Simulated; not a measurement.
# GeH2O (singlet): PBE, r2SCAN, PBE0, B3LYP, r2SCAN0 over a scan of the distance Ge1–O2, cc-pVDZ, part 2 of 3

Gaussian basis; cc-pVDZ, all electrons in the functionals.

### Step 16. PBE0, 2.004 Å

Contents of in.yaml:

```yaml
crystal:
  periodic: [false, false, false]
  atoms:
    - {symbol: Ge, position_ang: [0.000000, -0.049455, 0.375994]}
    - {symbol: O, position_ang: [0.000000, 0.170855, -1.615860]}
    - {symbol: H, position_ang: [0.000000, 1.531472, 0.616408]}
    - {symbol: H, position_ang: [0.000000, -0.679445, -2.064292]}
basis:
  gaussian: {orbitals: cc-pVDZ}
hamiltonian: {xc: {name: PBE0}}
output: {forces: true, orbitals: {seedname: orbitals}}
```

On the command line:

```console
dft run in.yaml --threads 1 --pin off --events-out ev --progress --plain --max-ram 4096MiB --backend cpu
```

Log, shortened:

```text
Functional definition: PBE0
  name "PBE0"
  cite "Adamo & Barone, J. Chem. Phys. 110, 6158 (1999) doi:10.1063/1.478522"
  cite "Perdew, Burke & Ernzerhof, Phys. Rev. Lett. 77, 3865 (1996) doi:10.1103/PhysRevLett.77.3865"
  parent pbe
[...]
544 factors; integrals over basis functions are off by at most 1.5e-3 eV
[...]
Total energy: -58586.96930815 eV, -2153.0314104005 hartree
Atom 0 at     0.000000    -0.049455     0.375994 Å, force    -0.000000     0.054705    -2.947906 eV/Å
Atom 1 at     0.000000     0.170855    -1.615860 Å, force     0.000000     0.374656     2.939971 eV/Å
Atom 2 at     0.000000     1.531472     0.616408 Å, force    -0.000000     0.032882    -0.114457 eV/Å
Atom 3 at     0.000000    -0.679445    -2.064292 Å, force    -0.000000    -0.462243     0.122392 eV/Å
Dipole moment:     0.000000    -0.295959     0.204345 e Å
```

Run time: 1.1 s. Hardware: 1 thread of AMD EPYC 7R13, shared host.

From 1.791 Å: +0.357 eV.

### Step 17. PBE0, 2.451 Å

Contents of in.yaml:

```yaml
crystal:
  periodic: [false, false, false]
  atoms:
    - {symbol: Ge, position_ang: [0.000000, -0.058674, 0.459344]}
    - {symbol: O, position_ang: [0.000000, 0.210777, -1.976800]}
    - {symbol: H, position_ang: [0.000000, 1.522253, 0.699758]}
    - {symbol: H, position_ang: [0.000000, -0.639523, -2.425232]}
basis:
  gaussian: {orbitals: cc-pVDZ}
magnetization: {spin_polarized: true, initial_magnetization: 0}
hamiltonian: {xc: {name: PBE0}}
output: {forces: true, orbitals: {seedname: orbitals}}
```

Launched as before.

Log, shortened:

```text
Functional definition: PBE0
  name "PBE0"
  cite "Adamo & Barone, J. Chem. Phys. 110, 6158 (1999) doi:10.1063/1.478522"
  cite "Perdew, Burke & Ernzerhof, Phys. Rev. Lett. 77, 3865 (1996) doi:10.1103/PhysRevLett.77.3865"
  parent pbe
[...]
544 factors; integrals over basis functions are off by at most 1.5e-3 eV
[...]
Total energy: -58585.28357461 eV, -2152.9694608354 hartree
Atom 0 at     0.000000    -0.058674     0.459344 Å, force    -0.000000     0.039677    -3.605891 eV/Å
Atom 1 at     0.000000     0.210777    -1.976800 Å, force     0.000000     0.607095     3.554696 eV/Å
Atom 2 at     0.000000     1.522253     0.699758 Å, force     0.000000     0.037924    -0.195615 eV/Å
Atom 3 at     0.000000    -0.639523    -2.425232 Å, force    -0.000000    -0.684695     0.246811 eV/Å
Dipole moment:     0.000000    -0.304872     0.555026 e Å
```

Wall time 2.2 s (1 thread of AMD EPYC 7R13, shared host).

From the report: ⟨S²⟩ of the determinant 0.000 (pure singlet: 0.00).

From 1.791 Å: +2.043 eV.

### Step 18. PBE0, 3.260 Å

Contents of in.yaml:

```yaml
crystal:
  periodic: [false, false, false]
  atoms:
    - {symbol: Ge, position_ang: [0.000000, -0.075359, 0.610197]}
    - {symbol: O, position_ang: [0.000000, 0.283030, -2.630044]}
    - {symbol: H, position_ang: [0.000000, 1.505568, 0.850611]}
    - {symbol: H, position_ang: [0.000000, -0.567270, -3.078476]}
basis:
  gaussian: {orbitals: cc-pVDZ}
magnetization: {spin_polarized: true, initial_magnetization: 0}
hamiltonian: {xc: {name: PBE0}}
output: {orbitals: {seedname: orbitals}}
```

The command is unchanged.

Log, shortened:

```text
Functional definition: PBE0
  name "PBE0"
  cite "Adamo & Barone, J. Chem. Phys. 110, 6158 (1999) doi:10.1063/1.478522"
  cite "Perdew, Burke & Ernzerhof, Phys. Rev. Lett. 77, 3865 (1996) doi:10.1103/PhysRevLett.77.3865"
  parent pbe
[...]
549 factors; integrals over basis functions are off by at most 1.1e-3 eV
[...]
mean field -58583.42710150 eV, -2152.9012367069 hartree, gradient 3.6e-6 eV, S^2 0.715737; 7 other end points of the search recorded, 0 dependent functions left out
reference -58583.42712396 eV, -2152.9012375323 hartree; 21, 21 occupied and 30, 30 virtual orbitals, 549 factors
Total energy: -58583.42712396 eV, -2152.9012375323 hartree
```

Wall time 5.5 s (1 thread of AMD EPYC 7R13, shared host).

From the report: ⟨S²⟩ of the determinant 0.716 (pure singlet: 0.00). The determinant of PBE0 (⟨S²⟩ 0.72) is far from a pure spin state, so its energy mixes those of several spin states; that is harmless only where they are near-degenerate.

From 1.791 Å: +3.899 eV.

### Step 19. PBE0, 4.722 Å

Contents of in.yaml:

```yaml
crystal:
  periodic: [false, false, false]
  atoms:
    - {symbol: Ge, position_ang: [0.000000, -0.105511, 0.882812]}
    - {symbol: O, position_ang: [0.000000, 0.413602, -3.810567]}
    - {symbol: H, position_ang: [0.000000, 1.475416, 1.123226]}
    - {symbol: H, position_ang: [0.000000, -0.436698, -4.258999]}
basis:
  gaussian: {orbitals: cc-pVDZ}
magnetization: {spin_polarized: true, initial_magnetization: 0}
hamiltonian: {xc: {name: PBE0}}
output: {forces: true, orbitals: {seedname: orbitals}}
```

Same command.

Log:

```text
Functional definition: PBE0
  name "PBE0"
  cite "Adamo & Barone, J. Chem. Phys. 110, 6158 (1999) doi:10.1063/1.478522"
  cite "Perdew, Burke & Ernzerhof, Phys. Rev. Lett. 77, 3865 (1996) doi:10.1103/PhysRevLett.77.3865"
  parent pbe
  parameter a = 0.25
  parameter kappa = 0.804
  parameter beta = 0.06672455060314922
  exchange = (1 - a)*pbe_x(kappa = kappa, mu = beta*pi^2/3) + a*exact_x
  correlation = pbe_c(beta = beta)
548 factors; integrals over basis functions are off by at most 1.1e-3 eV
mean field evaluation 1: about -58570.7399 eV, gradient 4.5e1 eV
mean field evaluation 2: about -58266.2826 eV, gradient 1.1e2 eV
mean field evaluation 4: about -58575.9276 eV, gradient 2.4e1 eV
mean field evaluation 8: about -58575.9728 eV, gradient 2.4e1 eV
mean field evaluation 16: about -58581.3753 eV, gradient 1.9e-2 eV
mean field evaluation 32: about -58582.9760 eV, gradient 6.7e-1 eV
mean field evaluation 64: about -58583.0051 eV, gradient 7.2e-8 eV
mean field evaluation 96: about -58582.9985 eV, gradient 2.3e-1 eV
mean field evaluation 128: about -58582.9911 eV, gradient 1.4e-2 eV
mean field evaluation 160: about -58583.0051 eV, gradient 2.3e-5 eV
mean field -58583.00513533 eV, -2152.8857297364 hartree, gradient 3.5e-9 eV, S^2 1.004922; 12 other end points of the search recorded, 0 dependent functions left out
the calculation of the forces begins
reference -58583.00516053 eV, -2152.8857306622 hartree; 21, 21 occupied and 30, 30 virtual orbitals, 548 factors
Total energy: -58583.00516053 eV, -2152.8857306622 hartree
Atom 0 at     0.000000    -0.105511     0.882812 Å, force    -0.000000    -0.089293    -0.067738 eV/Å
Atom 1 at     0.000000     0.413602    -3.810567 Å, force     0.000000     0.797910     0.477319 eV/Å
Atom 2 at     0.000000     1.475416     1.123226 Å, force     0.000000     0.096555     0.018270 eV/Å
Atom 3 at     0.000000    -0.436698    -4.258999 Å, force    -0.000000    -0.805173    -0.427851 eV/Å
Dipole moment:     0.000000    -0.307158    -0.181257 e Å
```

Wall time 17 s (1 thread of AMD EPYC 7R13, shared host).

From the report: ⟨S²⟩ of the determinant 1.005 (pure singlet: 0.00). The determinant of PBE0 (⟨S²⟩ 1.00) is far from a pure spin state, so its energy mixes those of several spin states; that is harmless only where they are near-degenerate.

From 1.791 Å: +4.321 eV.

Orbitals, density, ELF and potential are computed afterwards from the orbital file.

Frontier orbitals at PBE0/cc-pVDZ (alpha spin), with the share of their density that lies nearest to each atom:

```
orbital  energy (eV)            lies on
 HOMO-1        -9.36    O2 91 %; H4 8 %
   HOMO        -7.31  Ge1 58 %; H3 42 %
   LUMO        -2.64  Ge1 85 %; H3 13 %
```

ELF in a plane through or near 4 of the atoms.

Values, 10 rows by 14 columns:
```
0.00 0.00 0.00 0.00 0.00 0.00 0.00 0.00 0.01 0.08 0.07 0.01 0.00 0.00
0.00 0.00 0.00 0.00 0.00 0.00 0.00 0.02 0.31 0.73 0.67 0.26 0.00 0.00
0.00 0.00 0.00 0.00 0.00 0.00 0.00 0.14 0.75 0.81 0.68 0.60 0.02 0.00
0.00 0.00 0.24 0.84 0.42 0.02 0.00 0.15 0.65 0.28 0.39 0.19 0.01 0.00
0.00 0.00 0.64 0.98 0.76 0.47 0.01 0.05 0.26 0.43 0.57 0.16 0.01 0.00
0.00 0.00 0.27 0.85 0.48 0.90 0.24 0.00 0.03 0.29 0.77 0.90 0.13 0.00
0.00 0.00 0.14 0.88 0.81 0.74 0.14 0.00 0.02 0.89 1.00 1.00 0.60 0.01
0.00 0.00 0.03 0.63 0.62 0.13 0.00 0.00 0.01 0.80 0.99 0.98 0.29 0.00
0.00 0.00 0.00 0.00 0.02 0.00 0.00 0.00 0.00 0.06 0.42 0.20 0.00 0.00
0.00 0.00 0.00 0.00 0.00 0.00 0.00 0.00 0.00 0.00 0.00 0.00 0.00 0.00
```
The map spans 10.9 Å across and 6.8 Å up, centred on the molecule. Atoms in the plane (x, y in Å): Ge1 (2.3, 0.8), O2 (-2.3, -0.4), H3 (2.8, -0.7), H4 (-2.8, 0.3).

On the surface of density 0.002 e/bohr³ the electrostatic potential runs from -1.10 V near O2 to 2.50 V near Ge1.

The spin density lies nearest to O2 46 %; Ge1 43 % (beta excess); H3 7 % (beta excess).

### Step 20. B3LYP, 1.587 Å

Contents of in.yaml:

```yaml
crystal:
  periodic: [false, false, false]
  atoms:
    - {symbol: Ge, position_ang: [0.000000, -0.040854, 0.298237]}
    - {symbol: O, position_ang: [0.000000, 0.133613, -1.279144]}
    - {symbol: H, position_ang: [0.000000, 1.540073, 0.538651]}
    - {symbol: H, position_ang: [0.000000, -0.716687, -1.727576]}
basis:
  gaussian: {orbitals: cc-pVDZ}
hamiltonian: {xc: {name: B3LYP}}
```

The command is unchanged.

Log, shortened:

```text
Functional definition: B3LYP
  name "B3LYP"
  cite "Stephens, Devlin, Chabalowski & Frisch, J. Phys. Chem. 98, 11623 (1994) doi:10.1021/j100096a001"
  cite "Becke, Phys. Rev. A 38, 3098 (1988) doi:10.1103/PhysRevA.38.3098"
  cite "Lee, Yang & Parr, Phys. Rev. B 37, 785 (1988) doi:10.1103/PhysRevB.37.785"
  cite "Vosko, Wilk & Nusair, Can. J. Phys. 58, 1200 (1980) doi:10.1139/p80-159"
[...]
545 factors; integrals over basis functions are off by at most 1.4e-3 eV
[...]
mean field -58597.15813226 eV, -2153.4058427801 hartree, gradient 5.5e-5 eV, S^2 0.000000; 0 other end points of the search recorded, 0 dependent functions left out
reference -58597.15831085 eV, -2153.4058493433 hartree; 21, 21 occupied and 30, 30 virtual orbitals, 545 factors
Total energy: -58597.15831085 eV, -2153.4058493433 hartree
```

Run time: 0.84 s. Hardware: 1 thread of AMD EPYC 7R13, shared host.

### Step 21. B3LYP, 1.791 Å

Contents of in.yaml:

```yaml
crystal:
  periodic: [false, false, false]
  atoms:
    - {symbol: Ge, position_ang: [0.000000, -0.045054, 0.336205]}
    - {symbol: O, position_ang: [0.000000, 0.151798, -1.443563]}
    - {symbol: H, position_ang: [0.000000, 1.535873, 0.576619]}
    - {symbol: H, position_ang: [0.000000, -0.698502, -1.891995]}
basis:
  gaussian: {orbitals: cc-pVDZ}
hamiltonian: {xc: {name: B3LYP}}
```

Launched as before.

Log, shortened:

```text
Functional definition: B3LYP
  name "B3LYP"
  cite "Stephens, Devlin, Chabalowski & Frisch, J. Phys. Chem. 98, 11623 (1994) doi:10.1021/j100096a001"
  cite "Becke, Phys. Rev. A 38, 3098 (1988) doi:10.1103/PhysRevA.38.3098"
  cite "Lee, Yang & Parr, Phys. Rev. B 37, 785 (1988) doi:10.1103/PhysRevB.37.785"
  cite "Vosko, Wilk & Nusair, Can. J. Phys. 58, 1200 (1980) doi:10.1139/p80-159"
[...]
542 factors; integrals over basis functions are off by at most 1.4e-3 eV
[...]
mean field -58598.06543137 eV, -2153.4391854076 hartree, gradient 4.5e-5 eV, S^2 0.000000; 0 other end points of the search recorded, 0 dependent functions left out
reference -58598.06561083 eV, -2153.4391920025 hartree; 21, 21 occupied and 30, 30 virtual orbitals, 542 factors
Total energy: -58598.06561083 eV, -2153.4391920025 hartree
```

Run time: 0.91 s. Hardware: 1 thread of AMD EPYC 7R13, shared host.

### Step 22. B3LYP, 2.004 Å

Contents of in.yaml:

```yaml
crystal:
  periodic: [false, false, false]
  atoms:
    - {symbol: Ge, position_ang: [0.000000, -0.049455, 0.375994]}
    - {symbol: O, position_ang: [0.000000, 0.170855, -1.615860]}
    - {symbol: H, position_ang: [0.000000, 1.531472, 0.616408]}
    - {symbol: H, position_ang: [0.000000, -0.679445, -2.064292]}
basis:
  gaussian: {orbitals: cc-pVDZ}
hamiltonian: {xc: {name: B3LYP}}
```

Launched as before.

Log, shortened:

```text
Functional definition: B3LYP
  name "B3LYP"
  cite "Stephens, Devlin, Chabalowski & Frisch, J. Phys. Chem. 98, 11623 (1994) doi:10.1021/j100096a001"
  cite "Becke, Phys. Rev. A 38, 3098 (1988) doi:10.1103/PhysRevA.38.3098"
  cite "Lee, Yang & Parr, Phys. Rev. B 37, 785 (1988) doi:10.1103/PhysRevB.37.785"
  cite "Vosko, Wilk & Nusair, Can. J. Phys. 58, 1200 (1980) doi:10.1139/p80-159"
[...]
544 factors; integrals over basis functions are off by at most 1.5e-3 eV
[...]
mean field -58597.76856187 eV, -2153.4282756547 hartree, gradient 6.2e-6 eV, S^2 0.000000; 0 other end points of the search recorded, 0 dependent functions left out
reference -58597.76874388 eV, -2153.4282823433 hartree; 21, 21 occupied and 30, 30 virtual orbitals, 544 factors
Total energy: -58597.76874388 eV, -2153.4282823433 hartree
```

Run time: 0.91 s. Hardware: 1 thread of AMD EPYC 7R13, shared host.

From 1.791 Å: +0.297 eV.

### Step 23. B3LYP, 2.451 Å

Contents of in.yaml:

```yaml
crystal:
  periodic: [false, false, false]
  atoms:
    - {symbol: Ge, position_ang: [0.000000, -0.058674, 0.459344]}
    - {symbol: O, position_ang: [0.000000, 0.210777, -1.976800]}
    - {symbol: H, position_ang: [0.000000, 1.522253, 0.699758]}
    - {symbol: H, position_ang: [0.000000, -0.639523, -2.425232]}
basis:
  gaussian: {orbitals: cc-pVDZ}
magnetization: {spin_polarized: true, initial_magnetization: 0}
hamiltonian: {xc: {name: B3LYP}}
```

Same command.

Log, shortened:

```text
Functional definition: B3LYP
  name "B3LYP"
  cite "Stephens, Devlin, Chabalowski & Frisch, J. Phys. Chem. 98, 11623 (1994) doi:10.1021/j100096a001"
  cite "Becke, Phys. Rev. A 38, 3098 (1988) doi:10.1103/PhysRevA.38.3098"
  cite "Lee, Yang & Parr, Phys. Rev. B 37, 785 (1988) doi:10.1103/PhysRevB.37.785"
  cite "Vosko, Wilk & Nusair, Can. J. Phys. 58, 1200 (1980) doi:10.1139/p80-159"
[...]
544 factors; integrals over basis functions are off by at most 1.5e-3 eV
[...]
mean field -58596.18722132 eV, -2153.3701624614 hartree, gradient 1.2e-5 eV, S^2 0.000000; 2 other end points of the search recorded, 0 dependent functions left out
reference -58596.18740968 eV, -2153.3701693833 hartree; 21, 21 occupied and 30, 30 virtual orbitals, 544 factors
Total energy: -58596.18740968 eV, -2153.3701693833 hartree
```

Wall time 1.6 s (1 thread of AMD EPYC 7R13, shared host).

From the report: ⟨S²⟩ of the determinant 0.000 (pure singlet: 0.00).

From 1.791 Å: +1.878 eV.

### Step 24. B3LYP, 3.260 Å

Contents of in.yaml:

```yaml
crystal:
  periodic: [false, false, false]
  atoms:
    - {symbol: Ge, position_ang: [0.000000, -0.075359, 0.610197]}
    - {symbol: O, position_ang: [0.000000, 0.283030, -2.630044]}
    - {symbol: H, position_ang: [0.000000, 1.505568, 0.850611]}
    - {symbol: H, position_ang: [0.000000, -0.567270, -3.078476]}
basis:
  gaussian: {orbitals: cc-pVDZ}
magnetization: {spin_polarized: true, initial_magnetization: 0}
hamiltonian: {xc: {name: B3LYP}}
```

The command is unchanged.

Log, shortened:

```text
Functional definition: B3LYP
  name "B3LYP"
  cite "Stephens, Devlin, Chabalowski & Frisch, J. Phys. Chem. 98, 11623 (1994) doi:10.1021/j100096a001"
  cite "Becke, Phys. Rev. A 38, 3098 (1988) doi:10.1103/PhysRevA.38.3098"
  cite "Lee, Yang & Parr, Phys. Rev. B 37, 785 (1988) doi:10.1103/PhysRevB.37.785"
  cite "Vosko, Wilk & Nusair, Can. J. Phys. 58, 1200 (1980) doi:10.1139/p80-159"
[...]
549 factors; integrals over basis functions are off by at most 1.1e-3 eV
[...]
mean field -58594.27557710 eV, -2153.2999108320 hartree, gradient 4.8e-6 eV, S^2 0.635014; 11 other end points of the search recorded, 0 dependent functions left out
reference -58594.27577669 eV, -2153.2999181669 hartree; 21, 21 occupied and 30, 30 virtual orbitals, 549 factors
Total energy: -58594.27577669 eV, -2153.2999181669 hartree
```

It took 9.5 s on 1 thread of AMD EPYC 7R13, shared host.

From the report: ⟨S²⟩ of the determinant 0.635 (pure singlet: 0.00). The determinant of B3LYP (⟨S²⟩ 0.64) is far from a pure spin state, so its energy mixes those of several spin states; that is harmless only where they are near-degenerate.

From 1.791 Å: +3.790 eV.

### Step 25. B3LYP, 4.722 Å

Contents of in.yaml:

```yaml
crystal:
  periodic: [false, false, false]
  atoms:
    - {symbol: Ge, position_ang: [0.000000, -0.105511, 0.882812]}
    - {symbol: O, position_ang: [0.000000, 0.413602, -3.810567]}
    - {symbol: H, position_ang: [0.000000, 1.475416, 1.123226]}
    - {symbol: H, position_ang: [0.000000, -0.436698, -4.258999]}
basis:
  gaussian: {orbitals: cc-pVDZ}
magnetization: {spin_polarized: true, initial_magnetization: 0}
hamiltonian: {xc: {name: B3LYP}}
```

The command is unchanged.

Log, shortened:

```text
Functional definition: B3LYP
  name "B3LYP"
  cite "Stephens, Devlin, Chabalowski & Frisch, J. Phys. Chem. 98, 11623 (1994) doi:10.1021/j100096a001"
  cite "Becke, Phys. Rev. A 38, 3098 (1988) doi:10.1103/PhysRevA.38.3098"
  cite "Lee, Yang & Parr, Phys. Rev. B 37, 785 (1988) doi:10.1103/PhysRevB.37.785"
  cite "Vosko, Wilk & Nusair, Can. J. Phys. 58, 1200 (1980) doi:10.1139/p80-159"
[...]
548 factors; integrals over basis functions are off by at most 1.1e-3 eV
[...]
mean field -58593.74255736 eV, -2153.2803227178 hartree, gradient 6.5e-6 eV, S^2 0.958848; 9 other end points of the search recorded, 0 dependent functions left out
reference -58593.74277640 eV, -2153.2803307674 hartree; 21, 21 occupied and 30, 30 virtual orbitals, 548 factors
Total energy: -58593.74277640 eV, -2153.2803307674 hartree
```

It took 10 s on 1 thread of AMD EPYC 7R13, shared host.

From the report: ⟨S²⟩ of the determinant 0.959 (pure singlet: 0.00). The determinant of B3LYP (⟨S²⟩ 0.96) is far from a pure spin state, so its energy mixes those of several spin states; that is harmless only where they are near-degenerate.

From 1.791 Å: +4.323 eV.

### Step 26. r2SCAN0, 1.587 Å

Contents of in.yaml:

```yaml
crystal:
  periodic: [false, false, false]
  atoms:
    - {symbol: Ge, position_ang: [0.000000, -0.040854, 0.298237]}
    - {symbol: O, position_ang: [0.000000, 0.133613, -1.279144]}
    - {symbol: H, position_ang: [0.000000, 1.540073, 0.538651]}
    - {symbol: H, position_ang: [0.000000, -0.716687, -1.727576]}
basis:
  gaussian: {orbitals: cc-pVDZ}
hamiltonian: {xc: {name: r2SCAN0}}
```

Same command.

Log, shortened:

```text
Functional definition: r2SCAN0
  name "r2SCAN0"
  cite "Bursch, Neugebauer, Ehlert & Grimme, J. Chem. Phys. 156, 134105 (2022) doi:10.1063/5.0086040"
  cite "Furness, Kaplan, Ning, Perdew & Sun, J. Phys. Chem. Lett. 11, 8208 (2020) doi:10.1021/acs.jpclett.0c02405"
  cite "Furness, Kaplan, Ning, Perdew & Sun, J. Phys. Chem. Lett. 11, 9248 (2020) doi:10.1021/acs.jpclett.0c03077"
  parent r2scan
[...]
545 factors; integrals over basis functions are off by at most 1.4e-3 eV
[...]
mean field -58593.65618208 eV, -2153.2771484848 hartree, gradient 3.3e-5 eV, S^2 0.000000; 0 other end points of the search recorded, 0 dependent functions left out
reference -58593.65618797 eV, -2153.2771487013 hartree; 21, 21 occupied and 30, 30 virtual orbitals, 545 factors
Total energy: -58593.65618797 eV, -2153.2771487013 hartree
```

It took 1.4 s on 1 thread of AMD EPYC 7R13, shared host.

### Step 27. r2SCAN0, 1.791 Å

Contents of in.yaml:

```yaml
crystal:
  periodic: [false, false, false]
  atoms:
    - {symbol: Ge, position_ang: [0.000000, -0.045054, 0.336205]}
    - {symbol: O, position_ang: [0.000000, 0.151798, -1.443563]}
    - {symbol: H, position_ang: [0.000000, 1.535873, 0.576619]}
    - {symbol: H, position_ang: [0.000000, -0.698502, -1.891995]}
basis:
  gaussian: {orbitals: cc-pVDZ}
hamiltonian: {xc: {name: r2SCAN0}}
```

Same command.

Log, shortened:

```text
Functional definition: r2SCAN0
  name "r2SCAN0"
  cite "Bursch, Neugebauer, Ehlert & Grimme, J. Chem. Phys. 156, 134105 (2022) doi:10.1063/5.0086040"
  cite "Furness, Kaplan, Ning, Perdew & Sun, J. Phys. Chem. Lett. 11, 8208 (2020) doi:10.1021/acs.jpclett.0c02405"
  cite "Furness, Kaplan, Ning, Perdew & Sun, J. Phys. Chem. Lett. 11, 9248 (2020) doi:10.1021/acs.jpclett.0c03077"
  parent r2scan
[...]
542 factors; integrals over basis functions are off by at most 1.4e-3 eV
[...]
mean field -58594.43952263 eV, -2153.3059357191 hartree, gradient 2.0e-5 eV, S^2 0.000000; 0 other end points of the search recorded, 0 dependent functions left out
reference -58594.43952860 eV, -2153.3059359386 hartree; 21, 21 occupied and 30, 30 virtual orbitals, 542 factors
Total energy: -58594.43952860 eV, -2153.3059359386 hartree
```

Wall time 1.5 s (1 thread of AMD EPYC 7R13, shared host).

### Step 28. r2SCAN0, 2.004 Å

Contents of in.yaml:

```yaml
crystal:
  periodic: [false, false, false]
  atoms:
    - {symbol: Ge, position_ang: [0.000000, -0.049455, 0.375994]}
    - {symbol: O, position_ang: [0.000000, 0.170855, -1.615860]}
    - {symbol: H, position_ang: [0.000000, 1.531472, 0.616408]}
    - {symbol: H, position_ang: [0.000000, -0.679445, -2.064292]}
basis:
  gaussian: {orbitals: cc-pVDZ}
hamiltonian: {xc: {name: r2SCAN0}}
```

The command is unchanged.

Log, shortened:

```text
Functional definition: r2SCAN0
  name "r2SCAN0"
  cite "Bursch, Neugebauer, Ehlert & Grimme, J. Chem. Phys. 156, 134105 (2022) doi:10.1063/5.0086040"
  cite "Furness, Kaplan, Ning, Perdew & Sun, J. Phys. Chem. Lett. 11, 8208 (2020) doi:10.1021/acs.jpclett.0c02405"
  cite "Furness, Kaplan, Ning, Perdew & Sun, J. Phys. Chem. Lett. 11, 9248 (2020) doi:10.1021/acs.jpclett.0c03077"
  parent r2scan
[...]
544 factors; integrals over basis functions are off by at most 1.5e-3 eV
[...]
mean field -58594.02811390 eV, -2153.2908167272 hartree, gradient 1.4e-5 eV, S^2 0.000000; 0 other end points of the search recorded, 0 dependent functions left out
reference -58594.02811995 eV, -2153.2908169496 hartree; 21, 21 occupied and 30, 30 virtual orbitals, 544 factors
Total energy: -58594.02811995 eV, -2153.2908169496 hartree
```

It took 1.5 s on 1 thread of AMD EPYC 7R13, shared host.

From 1.791 Å: +0.411 eV.

[end of part 2 of 3]
